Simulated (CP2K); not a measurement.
## SrC2: single point with PBE

Crystal: SrC2.

```xyz
3
Lattice="3.7108 0.0000 0.0000 0.2954 3.6990 0.0000 0.2954 0.2727 3.6889" Properties=species:S:1:pos:R:3 pbc="T T T"
Sr    0.0047    0.0279    0.0317
C     1.7955    1.6460    1.5420
C     2.5900    2.3771    2.1731
```

The cell comes from a database or a generator and needn't be the stable form of this composition.

The cell isn't the ideal one: atoms moved at random, drawn with an rms of 0.05 Å.

```json
{
  "Program": "CP2K 2026.2",
  "Task": "single point",
  "Functional": "PBE",
  "Potentials or basis": "POTENTIAL_UZH Sr GTH-PBE-q10, C GTH-PBE-q4; TZVP-MOLOPT-PBE-GTH basis",
  "Density cutoff": "8163 eV",
  "k mesh": "7 × 7 × 7",
  "Occupations": "fermi-dirac, width 0.05 eV",
  "Spin": "no spin polarisation",
  "SCF solver": "diagonalisation with k points",
  "Quickstep method": "GPW",
  "EPS_DEFAULT": "1.0E-10",
  "EPS_SCF": "1.0E-6",
  "MAX_SCF": "100",
  "SCF_GUESS": "ATOMIC",
  "k points reduced by the point group": "yes",
  "Mesh centred on Gamma": "yes",
  "CHOLESKY": "OFF",
  "EPS_EIGVAL": "1.0E-7",
  "MIXING METHOD": "BROYDEN_MIXING",
  "MIXING ALPHA": "0.4",
  "NBUFFER": "8",
  "NGRIDS": "5",
  "Basis sets": "Sr TZVP-MOLOPT-PBE-GTH-q10, C TZVP-MOLOPT-PBE-GTH-q4",
  "Potentials": "Sr GTH-PBE-q10 of POTENTIAL_UZH, C GTH-PBE-q4 of POTENTIAL_UZH",
  "ADDED_MOS": "[12]",
  "REL_CUTOFF (Ry)": "60 Ry",
  "MIXING BETA (1/bohr)": "1.5 1/bohr",
  "CUTOFF of the grids": "600 Ry"
}
```

The pressure is 2.2 GPa, the largest force is 1.310 eV/Å and the band gap on the k mesh is 1.79 eV, indirect (least direct gap 2.58 eV). The mulliken charges are Sr +1.16; C -0.58 e. The hirshfeld charges are Sr +0.40; C -0.20 e.

Forces on the atoms (eV/Å):
```
Sr   0.062  0.013 -0.015
C   -0.814 -0.730 -0.722
C    0.751  0.719  0.736
```

Stress tensor (GPa, compression positive):
```
2.85 2.01 1.69
2.01 2.48 1.58
1.69 1.58 1.25
```

Levels at points of the mesh, in eV from the valence-band top:
```
           k point  band 7  band 8  band 9  band 10  band 11  band 12
(0.00, 0.00, 0.00)   -2.35   -0.85   -0.79     1.79     1.87     6.27
```

It took 72 s on 1 thread of Arm Neoverse N1 (shared host), peak memory 0.35 GiB.

Caveat: Mulliken charges move with the basis; an odd mesh through Γ misses points on the zone boundary, where band edges often lie; the basis of atomic orbitals isn't converged, which shifts pressures, moduli and gaps.
